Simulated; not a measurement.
# AlRu: symmetry broken, then relaxed and further scans, part 2 of 3

Aim: for AlRu, disturb the structure and relax it again.

DFT LDA, scalar-relativistic, plane waves, PAW. Earlier steps stand in the parts before.

### Step 5. Relaxation of the disturbed structure

File input.yaml:

```yaml
crystal:
  lattice:
    - [2.9162282909, 0.2329730961, 0.1071632212]
    - [0.2329730961, 2.8762629416, 0.205849938]
    - [0.2143264425, 0.411699876, 5.8287987384]
  atoms:
    - { symbol: Al, position: [-0.1505913465, 0.0876345872, 0.5510249358] }
    - { symbol: Al, position: [0.0572276126, 0.0449925094, -0.0273313548] }
    - { symbol: Ru, position: [0.4200654941, 0.4145012864, 0.2483437543] }
    - { symbol: Ru, position: [0.6732982398, 0.452871617, 0.7279626647] }
basis:
  ecutwfc: 420
kpoints:
  mp_grid: { grid: [12, 12, 6] }
hamiltonian:
  xc: lda
scf:
  occupations: { method: gaussian, width: 0.15 }
output:
  forces: true
  stress: true
  eigenvalues: true
relax:
  adjacent_minimum: "off"
  f_tol: 0.01
  max_steps: 80
  cell: { stress_tol: 0.1 }
```

Started as:

```
dft run input.yaml --threads 1 --pin off --max-ram 2560MiB --backend cpu --events-out ev --progress --plain --runs-dir out
```

The log of the run:

```text
Warning: RAYON_NUM_THREADS=1 ignored (pool sized by the plan → 1); use --threads N
Engine: dft, x86_64-unknown-linux-gnu
Pseudopotentials: kind: paw
Pseudopotential: Al, paw, valence charge 3, recommended cutoff 420 eV (normal), Al.paw
Pseudopotential: Ru, paw, valence charge 16, recommended cutoff 420 eV (normal), Ru.paw
Functional definition: SPW92
  exchange = slater_x
  correlation = pw_c
Crystal: 4 atoms, lattice volume = 48.282 Å³
Basis set: ecut = 420 eV, 943 PW (Γ)
Bands: 23, of which v1, the nominal top of the filled ones, is band 19 counted from 1 (18 counted from 0)
Symmetry: 1 space group operations
Space group: P1 (ITA 1), of the structure as read, at distance tolerance 3.6e-5 Å
k-points: 436 of 864 (time reversal used)
Non-local potential: Al, projectors of the file, l = 0: 2, l = 1: 2, l = 2: 1
Non-local potential: Ru, projectors of the file, l = 0: 3, l = 1: 2, l = 2: 2, l = 3: 1
PAW form: soft (Blöchl's): semilocal exchange-correlation on the pseudo side does not see the compensation charge
PAW frozen core: Al, regenerated for the run's functional, and the local potential with it (the file was generated under x = pbe(κ = 0.804, μ = 0.2195149727645171), c = pbe(β = 0.06672455060314922))
PAW frozen core: Ru, regenerated for the run's functional, and the local potential with it (the file was generated under x = pbe(κ = 0.804, μ = 0.2195149727645171), c = pbe(β = 0.06672455060314922))
PAW one-centre angular grid: Al, 110 points (default); XC on 64 Gauss nodes
PAW one-centre angular grid: Ru, 590 points (default); XC on 64 Gauss nodes
Initial density: superposition of atomic densities (neutral atoms: chi_scale 0, normalization atom), corrected by the library's trained network
Initial wavefunctions: pseudopotential atomic-orbital guess
Functional: x = slater, c = lda
SCF iter   1: F=—  HF=-12532.374207 eV  |F-HF|=—  |Δ(HF+E_count)|=         —  Δρ=2.70e-2  dr2=6.32e-1  ethr=1.77e-3  ⟨swp⟩=5.5  Hψ=47018  notcnv=0
preconditioner: auto → Kerker (q_TF=auto, 2.622 Å⁻¹)  [metal: Δε(μ)=0.002 eV  Ē_g=6.668 eV  σ=0.150 eV  W_gap=0.01  n_scr=16 (ndim 8)  ℏωp=25.1 eV  f_vac=0.000  D(μ)=2.43/eV (n_scr^D=24)]
SCF iter   2: F=—  HF=-12532.324676 eV  |F-HF|=—  |Δ(HF+E_count)|=   4.95e-2  Δρ=1.13e-2  dr2=1.53e-1  ethr=1.66e-3  ⟨swp⟩=1.1  Hψ=13548  notcnv=0
SCF iter   3: F=—  HF=-12532.305759 eV  |F-HF|=—  |Δ(HF+E_count)|=   1.89e-2  Δρ=2.49e-3  dr2=1.03e-2  ethr=4.02e-4  ⟨swp⟩=1.0  Hψ=10004  notcnv=0
SCF iter   4: F=—  HF=-12532.304146 eV  |F-HF|=—  |Δ(HF+E_count)|=   1.61e-3  Δρ=6.04e-4  dr2=3.86e-4  ethr=2.70e-5  ⟨swp⟩=2.5  Hψ=15206  notcnv=0
SCF iter   5: F=—  HF=-12532.304030 eV  |F-HF|=—  |Δ(HF+E_count)|=   1.16e-4  Δρ=2.20e-4  dr2=4.80e-5  ethr=1.01e-6  ⟨swp⟩=2.0  Hψ=16912  notcnv=0
SCF iter   6: F=—  HF=-12532.304023 eV  |F-HF|=—  |Δ(HF+E_count)|=   7.51e-6  Δρ=5.15e-5  dr2=1.56e-6  ethr=1.26e-7  ⟨swp⟩=2.2  Hψ=16848  notcnv=0  defer=4
SCF iter   7: F=—  HF=-12532.304022 eV  |F-HF|=—  |Δ(HF+E_count)|=   3.26e-7  Δρ=1.56e-5  dr2=1.14e-7  ethr=4.11e-9  ⟨swp⟩=2.3  Hψ=15658  notcnv=0  defer=4
SCF iter   8: F=-12532.304022 eV  HF=-12532.304022 eV  |F-HF|=7.94e-9  |Δ(HF+E_count)|=   3.18e-8  Δρ=3.86e-6  dr2=1.08e-8  ethr=2.63e-10  ⟨swp⟩=5.5  Hψ=45749  notcnv=0
SCF 1 converged in 8 iterations: F = -12532.304022 eV  dr2 = 1.08e-8
relax step   1: F+E_penalty+E_count = -12532.30402236 eV  Δ(F+E_penalty+E_count) = +0.000e0 eV  max|allowed force component| = 2.610e1 eV/Å  Δτ_max = 0.0000 Å  P = +94.665 GPa  Ω = 48.282 Å³  (8 SCF iters, dr2 threshold 1.00e-7 eV, accepted)
Crystal: 4 atoms, lattice volume = 51.917 Å³
Basis set: ecut = 420 eV, 1011 PW (Γ)
Initial density: handed on by an earlier stage of this run
Initial wavefunctions: those handed on with the density
SCF iter   1: F=—  HF=-12542.281317 eV  |F-HF|=—  |Δ(HF+E_count)|=         —  Δρ=9.00e-2  dr2=1.13e1  ethr=3.10e-3  ⟨swp⟩=5.7  Hψ=46070  notcnv=0
preconditioner: auto → Kerker (q_TF=auto, 2.590 Å⁻¹)  [metal: Δε(μ)=0.004 eV  Ē_g=6.150 eV  σ=0.150 eV  W_gap=0.02  n_scr=16 (ndim 8)  ℏωp=24.2 eV  f_vac=0.000  D(μ)=3.15/eV (n_scr^D=36)]
SCF iter   2: F=—  HF=-12541.557350 eV  |F-HF|=—  |Δ(HF+E_count)|=   7.24e-1  Δρ=4.36e-2  dr2=3.13e0  ethr=3.10e-3  ⟨swp⟩=2.0  Hψ=15027  notcnv=0  defer=27
SCF iter   3: F=—  HF=-12541.303658 eV  |F-HF|=—  |Δ(HF+E_count)|=   2.54e-1  Δρ=1.28e-2  dr2=3.90e-2  ethr=3.10e-3  ⟨swp⟩=2.4  Hψ=13886  notcnv=0  defer=27
SCF iter   4: F=—  HF=-12541.294997 eV  |F-HF|=—  |Δ(HF+E_count)|=   8.66e-3  Δρ=5.71e-3  dr2=2.86e-2  ethr=1.03e-4  ⟨swp⟩=2.4  Hψ=20079  notcnv=0  defer=27
SCF iter   5: F=—  HF=-12541.292547 eV  |F-HF|=—  |Δ(HF+E_count)|=   2.45e-3  Δρ=1.31e-3  dr2=2.69e-3  ethr=7.52e-5  ⟨swp⟩=1.0  Hψ=10125  notcnv=0  defer=27
SCF iter   6: F=—  HF=-12541.292225 eV  |F-HF|=—  |Δ(HF+E_count)|=   3.22e-4  Δρ=3.25e-4  dr2=3.42e-5  ethr=7.09e-6  ⟨swp⟩=1.0  Hψ=10113  notcnv=0  defer=27
SCF iter   7: F=—  HF=-12541.292216 eV  |F-HF|=—  |Δ(HF+E_count)|=   8.45e-6  Δρ=5.45e-5  dr2=1.67e-6  ethr=9.00e-8  ⟨swp⟩=2.1  Hψ=15341  notcnv=0  defer=27
SCF iter   8: F=-12541.292216 eV  HF=-12541.292216 eV  |F-HF|=5.09e-8  |Δ(HF+E_count)|=   3.54e-7  Δρ=1.26e-5  dr2=7.82e-8  ethr=1.05e-9  ⟨swp⟩=5.7  Hψ=44737  notcnv=0
SCF 2 converged in 8 iterations: F = -12541.292216 eV  dr2 = 7.82e-8
relax step   2: F+E_penalty+E_count = -12541.29221580 eV  Δ(F+E_penalty+E_count) = -8.988e0 eV  max|allowed force component| = 6.663e0 eV/Å  Δτ_max = 0.1907 Å  P = +25.840 GPa  Ω = 51.917 Å³  energy of the carried Pulay correction = -1.671e-3 eV  (8 SCF iters, dr2 threshold 4.00e-7 eV, accepted)
Crystal: 4 atoms, lattice volume = 51.852 Å³
Basis set: ecut = 420 eV, 1001 PW (Γ)
SCF iter   1: F=—  HF=-12544.062506 eV  |F-HF|=—  |Δ(HF+E_count)|=         —  Δρ=4.96e-2  dr2=2.37e0  ethr=3.10e-3  ⟨swp⟩=5.3  Hψ=48149  notcnv=0
preconditioner: auto → Kerker (q_TF=auto, 2.591 Å⁻¹)  [metal: Δε(μ)=0.001 eV  Ē_g=6.148 eV  σ=0.150 eV  W_gap=0.00  n_scr=16 (ndim 8)  ℏωp=24.2 eV  f_vac=0.000  D(μ)=3.05/eV (n_scr^D=34)]
SCF iter   2: F=—  HF=-12543.913971 eV  |F-HF|=—  |Δ(HF+E_count)|=   1.49e-1  Δρ=2.37e-2  dr2=6.11e-1  ethr=3.10e-3  ⟨swp⟩=1.4  Hψ=13714  notcnv=0  defer=3
SCF iter   3: F=—  HF=-12543.859627 eV  |F-HF|=—  |Δ(HF+E_count)|=   5.43e-2  Δρ=3.80e-3  dr2=2.03e-2  ethr=1.61e-3  ⟨swp⟩=1.3  Hψ=10116  notcnv=0  defer=5
SCF iter   4: F=—  HF=-12543.856980 eV  |F-HF|=—  |Δ(HF+E_count)|=   2.65e-3  Δρ=7.41e-4  dr2=7.22e-4  ethr=5.36e-5  ⟨swp⟩=1.2  Hψ=10237  notcnv=0  defer=5
SCF iter   5: F=—  HF=-12543.856890 eV  |F-HF|=—  |Δ(HF+E_count)|=   9.06e-5  Δρ=1.97e-4  dr2=2.48e-5  ethr=1.90e-6  ⟨swp⟩=2.3  Hψ=13420  notcnv=0  defer=5
SCF iter   6: F=—  HF=-12543.856883 eV  |F-HF|=—  |Δ(HF+E_count)|=   6.60e-6  Δρ=4.40e-5  dr2=2.15e-6  ethr=6.53e-8  ⟨swp⟩=2.1  Hψ=17201  notcnv=0  defer=39
SCF iter   7: F=-12543.856883 eV  HF=-12543.856883 eV  |F-HF|=2.30e-8  |Δ(HF+E_count)|=   3.34e-7  Δρ=1.10e-5  dr2=4.49e-8  ethr=1.05e-9  ⟨swp⟩=5.7  Hψ=43685  notcnv=0
SCF 3 converged in 7 iterations: F = -12543.856883 eV  dr2 = 4.49e-8
relax step   3: F+E_penalty+E_count = -12543.85688294 eV  Δ(F+E_penalty+E_count) = -2.565e0 eV  max|allowed force component| = 2.685e0 eV/Å  Δτ_max = 0.1948 Å  P = +7.649 GPa  Ω = 51.852 Å³  energy of the carried Pulay correction = -1.642e-3 eV  (7 SCF iters, dr2 threshold 4.00e-7 eV, accepted)
[... 12 lines left out ...]
relax step   4: F+E_penalty+E_count = -12544.71902240 eV  Δ(F+E_penalty+E_count) = -8.621e-1 eV  max|allowed force component| = 1.105e0 eV/Å  Δτ_max = 0.1602 Å  P = +4.511 GPa  Ω = 50.931 Å³  energy of the carried Pulay correction = -1.230e-3 eV  (7 SCF iters, dr2 threshold 4.00e-7 eV, accepted)
[... 12 lines left out ...]
relax step   5: F+E_penalty+E_count = -12544.93733151 eV  Δ(F+E_penalty+E_count) = -2.183e-1 eV  max|allowed force component| = 3.420e-2 eV/Å  Δτ_max = 0.1135 Å  P = -2.441 GPa  Ω = 51.959 Å³  energy of the carried Pulay correction = -1.690e-3 eV  (7 SCF iters, dr2 threshold 4.00e-7 eV, accepted)
[... 12 lines left out ...]
relax step   6: F+E_penalty+E_count = -12544.94060150 eV  Δ(F+E_penalty+E_count) = -3.270e-3 eV  max|allowed force component| = 2.656e-3 eV/Å  Δτ_max = 0.0032 Å  P = +1.453 GPa  Ω = 51.113 Å³  energy of the carried Pulay correction = -1.312e-3 eV  (6 SCF iters, dr2 threshold 4.00e-7 eV, accepted)
[... 13 lines left out ...]
relax step   7: F+E_penalty+E_count = -12544.94185685 eV  Δ(F+E_penalty+E_count) = -1.255e-3 eV  max|allowed force component| = 1.370e-3 eV/Å  Δτ_max = 0.0003 Å  P = +0.018 GPa  Ω = 51.416 Å³  energy of the carried Pulay correction = -1.448e-3 eV  (6 SCF iters, dr2 threshold 4.00e-7 eV, accepted)
[... 9 lines left out ...]
relax step   8: F+E_penalty+E_count = -12544.95509375 eV  Δ(F+E_penalty+E_count) = -1.324e-2 eV  max|allowed force component| = 1.366e-3 eV/Å  Δτ_max = 0.0000 Å  P = +0.480 GPa  Ω = 51.416 Å³  stress off target by 1.02e0 GPa  SCF on the basis re-selected at this cell (its energy is not comparable with the rows above)  (6 SCF iters)
[... 13 lines left out ...]
relax step   9: F+E_penalty+E_count = -12544.95549880 eV  Δ(F+E_penalty+E_count) = -4.051e-4 eV  max|allowed force component| = 8.922e-4 eV/Å  Δτ_max = 0.0002 Å  P = +0.024 GPa  Ω = 51.516 Å³  energy of the carried Pulay correction = -3.102e-5 eV  (6 SCF iters, dr2 threshold 4.00e-7 eV, accepted)
iter 1 solved again at ethr=3.86e-8 eV; its pass at ethr=3.10e-3 eV (dr2=1.47e-5 eV) is discarded
SCF iter   1: F=—  HF=-12544.955533 eV  |F-HF|=—  |Δ(HF+E_count)|=         —  Δρ=5.15e-6  dr2=5.84e-10  ethr=3.86e-8  ⟨swp⟩=3.0  Hψ=70939  notcnv=0
eigensolver tolerance schedule: the retry pair's looser diagonalisation over-reported the residual by 25150.77 of it (diagonalisation noise at 0.46 of the residual, at the tolerance the schedule requests for it); recorded, not acted on — ethr = c·dr2/N_el stays at c = 1.0e-1
preconditioner: auto → Kerker (q_TF=auto, 2.593 Å⁻¹)  [metal: Δε(μ)=0.018 eV  Ē_g=6.202 eV  σ=0.150 eV  W_gap=0.07  n_scr=16 (ndim 8)  ℏωp=24.3 eV  f_vac=0.000  D(μ)=2.67/eV (n_scr^D=28)]
SCF iter   2: F=—  HF=-12544.955532 eV  |F-HF|=—  |Δ(HF+E_count)|=   2.06e-7  Δρ=2.64e-6  dr2=1.49e-10  ethr=1.54e-12  ⟨swp⟩=3.0  Hψ=21825  notcnv=0
iter 3 did not close the SCF: its close was put off for the readings that it lacked (scf_convergence_deferred on its scf_iter line)
SCF iter   3: F=-12544.955532 eV  HF=-12544.955532 eV  |F-HF|=1.82e-12  |Δ(HF+E_count)|=   1.45e-9  Δρ=1.99e-7  dr2=5.36e-12  ethr=1.00e-12  ⟨swp⟩=1.0  Hψ=10028  notcnv=0
iter 4 did not close the SCF: its close was put off for the readings that it lacked (scf_convergence_deferred on its scf_iter line)
SCF iter   4: F=-12544.955532 eV  HF=-12544.955532 eV  |F-HF|=1.82e-12  |Δ(HF+E_count)|=  5.46e-12  Δρ=4.31e-8  dr2=4.97e-13  ethr=1.00e-12  ⟨swp⟩=1.0  Hψ=10028  notcnv=0
iter 5 did not close the SCF: its close was put off for the readings that it lacked (scf_convergence_deferred on its scf_iter line)
SCF iter   5: F=-12544.955532 eV  HF=-12544.955532 eV  |F-HF|=5.46e-12  |Δ(HF+E_count)|=  5.46e-12  Δρ=6.49e-9  dr2=5.03e-14  ethr=1.00e-12  ⟨swp⟩=1.0  Hψ=10028  notcnv=0
iter 6 did not close the SCF: its close was put off for the readings that it lacked (scf_convergence_deferred on its scf_iter line)
SCF iter   6: F=-12544.955532 eV  HF=-12544.955532 eV  |F-HF|=0.00e0  |Δ(HF+E_count)|=  3.64e-12  Δρ=4.91e-9  dr2=1.48e-14  ethr=1.00e-12  ⟨swp⟩=1.0  Hψ=10028  notcnv=0
SCF iter   7: F=-12544.955532 eV  HF=-12544.955532 eV  |F-HF|=1.82e-12  |Δ(HF+E_count)|=    0.00e0  Δρ=1.29e-9  dr2=7.77e-16  ethr=1.00e-12  ⟨swp⟩=1.7  Hψ=22270  notcnv=0
SCF 10 converged in 7 iterations: F = -12544.955532 eV  dr2 = 7.77e-16
relax step  10: F+E_penalty+E_count = -12544.95553230 eV  Δ(F+E_penalty+E_count) = -3.350e-5 eV  max|allowed force component| = 8.921e-4 eV/Å  Δτ_max = 0.0000 Å  P = +0.024 GPa  Ω = 51.516 Å³  stress off target by 9.19e-2 GPa  SCF on the basis re-selected at this cell (its energy is not comparable with the rows above)  (7 SCF iters)
basis re-selected at this cell: Δ(F+E_penalty+E_count) = -3.350e-5 eV, ΔP = -0.000 GPa vs the last step (what re-selecting the basis moved, of the pressure what is left beyond the Pulay correction that the steps carried, after the strain that the cell walked since its last selection, with what the two solves' SCF thresholds leave and, on support functions, any second-order correction that the steps lacked; it is no measure of the basis error at this ecutwfc). This SCF's stress stands 9.19e-2 GPa from its target on what of the cell is left free (relax.cell.stress_tol is 1.00e-1 GPa) and its largest allowed force component is 8.92e-4 eV/Å (relax.f_tol is 1.00e-2 eV/Å): within both
SCF converged after 7 iterations
Free energy (F): -12544.955532 eV
Harris-Foulkes:  -12544.955532 eV  (|F-HF|=1.82e-12)
Internal energy: -12544.925512 eV  (E = F + TS)
E sigma→0 (E₀):  -12544.940522 eV
Entropy (-TS):   -0.030020 eV (-7.505 meV/atom)
Fermi energy:    16.588087 eV
--- Per-component energies (eV) ---
  E_band       = -222.819125
  E_kinetic    = 1090.642726
  E_local      = -3533.588715  (includes V_loc(G=0)·N_el)
  E_nonlocal   = 721.902063
  E_hartree    = 1251.243417
  E_xc         = -463.036162
  E_vxc        = -543.220649  (∫ρ·V_xc dr)
  E_paw        = -7571.935475  (= ΣΔE_a)
  E_vpaw       = -461.040914  (= ΣTr[D̂ρ^β])
  E_aug_tail   = -0.000468  (compensation charges beyond the density's cutoff)
  E_ewald      = -4041.407701
  E_core_change = 1.254803  (= ΣΔE_core)
  E_smearing   = -0.030020  (= −TS)
  E_closure    = 0.000000  (closes the sum)
  Σ components = -12544.955532   (vs F -12544.955532, Δ=0.00e0)
--- Forces (eV/Å), atoms counted from 1 ---
  atom   1  Al    -0.00083038     0.00027280     0.00046208
  atom   2  Al    -0.00050190     0.00011125     0.00004763
  atom   3  Ru     0.00064635     0.00050804    -0.00003163
  atom   4  Ru     0.00068596    -0.00089210    -0.00047810
  max |Σ_I F_I| component: 3.01e-8 eV/Å
--- Stress (GPa, compression-positive) ---
        0.016360      -0.043436       0.006580
       -0.043436       0.045506      -0.037763
        0.006580      -0.037763       0.010575
  P = ⅓ Tr σ = 0.0241 GPa (0.241 kbar)
--- Band table (eV; the first three rows and the last of 436) ---
  k-point 0: bands = ["-55.0830", "-55.0640", "-25.3268", "-25.0831", "-25.0830", "-25.0828", "-25.0624", "-25.0622", "6.7100", "10.5639", "11.0569", "12.7929", "12.7930", "13.6301", "14.9055", "14.9083", "16.7887", "16.7905", "16.7909", "17.0660", "19.0017", "22.8063", "22.8072"]
  k-point 1: bands = ["-55.0818", "-55.0652", "-25.3108", "-25.0996", "-25.0816", "-25.0814", "-25.0638", "-25.0635", "6.8477", "9.7171", "11.8492", "12.8418", "12.8456", "13.5650", "15.0014", "15.0043", "16.6130", "16.6150", "16.8083", "17.0468", "19.0026", "22.1735", "23.0833"]
  k-point 2: bands = ["-55.0783", "-55.0687", "-25.2666", "-25.1448", "-25.0779", "-25.0776", "-25.0676", "-25.0673", "7.2514", "8.7367", "12.5975", "12.9508", "12.9795", "13.3951", "15.2782", "15.2809", "16.1884", "16.1906", "16.8573", "16.9949", "19.1781", "20.9328", "23.8087"]
  k-point 435: bands = ["-55.0363", "-55.0363", "-25.2824", "-25.2824", "-25.2822", "-25.2822", "-25.1559", "-25.1558", "10.9522", "10.9523", "12.7289", "12.7290", "12.7302", "12.7303", "15.1337", "15.1337", "18.2549", "18.2550", "18.5621", "18.5622", "18.5659", "18.5660", "21.3506"]
--- Relaxed structure (8 steps of the walk, 8 accepted, 2 SCFs on fresh bases) ---
  F+E_penalty+E_count = -12544.95553230 eV   max|allowed force component| = 8.921e-4 eV/Å   (the final SCF, on the basis selected at the relaxed cell)
  cell:  # Å, volume = 51.5165 Å³
    - [2.9534024911230627, 0.00045241836607510903, -6.762496257546602e-5]
    - [0.00046171716986918854, 2.952963729727452, 0.00040219501824284576]
    - [-0.00014044882784891577, 0.0007855777515669016, 5.906979024683328]
  atoms:
    - { symbol: Al, position: [1.995620579277251e-5, -7.042465630514714e-6, 0.49999460559212106] }
    - { symbol: Al, position: [7.228871055710136e-6, -7.78287873802548e-7, 1.8614195938865994e-7] }
    - { symbol: Ru, position: [0.4999870279793458, 0.49998123277114437, 0.2500005270518783] }
    - { symbol: Ru, position: [0.49998578694380547, 0.5000265879823599, 0.7500046812140413] }
```

Wall time 6.7 min (1 thread of Intel Xeon Platinum 8259CL at 2.50GHz (Skylake/Cascade Lake), shared host); peak memory 0.8 GiB.

The steps of the relaxation:

| step | E - E(step 1) (eV/cell) | largest force component (eV/Å) | pressure (GPa) | volume (Å³) |
| --- | --- | --- | --- | --- |
| 1 | 0.0000 | 26.0950 | 94.67 | 48.28 |
| 2 | -8.9882 | 6.6626 | 25.84 | 51.92 |
| 3 | -11.5529 | 2.6846 | 7.65 | 51.85 |
| 4 | -12.4150 | 1.1055 | 4.51 | 50.93 |
| 5 | -12.6333 | 0.0342 | -2.44 | 51.96 |
| 6 | -12.6366 | 0.0027 | 1.45 | 51.11 |
| 7 | -12.6378 | 0.0014 | 0.02 | 51.42 |
| 8 | -12.6511 | 0.0014 | 0.48 | 51.42 |
| 9 | -12.6515 | 0.0009 | 0.02 | 51.52 |
| 10 | -12.6515 | 0.0009 | 0.02 | 51.52 |

Step 1 is the start. Steps 8, 10 each repeat the geometry before them on a plane-wave basis chosen anew, so the energy can jump there without any move.

|  | before | after | change |
| --- | --- | --- | --- |
| a (Å) | 2.927 | 2.953 | +0.9 % |
| b (Å) | 2.893 | 2.953 | +2.1 % |
| c (Å) | 5.847 | 5.907 | +1.0 % |
| α (°) | 81.73 | 89.98 | +10.1 % |
| β (°) | 85.49 | 90.00 | +5.3 % |
| γ (°) | 80.68 | 89.98 | +11.5 % |
| volume (Å³/atom) | 12.07 | 12.88 | +6.7 % |
| shortest distance (Å) | 1.583 | 2.557 | +61.5 % |
| space group (0.01 Å) | P1 | Pm-3m | changed |

(Part 2 of 3 ends here.)
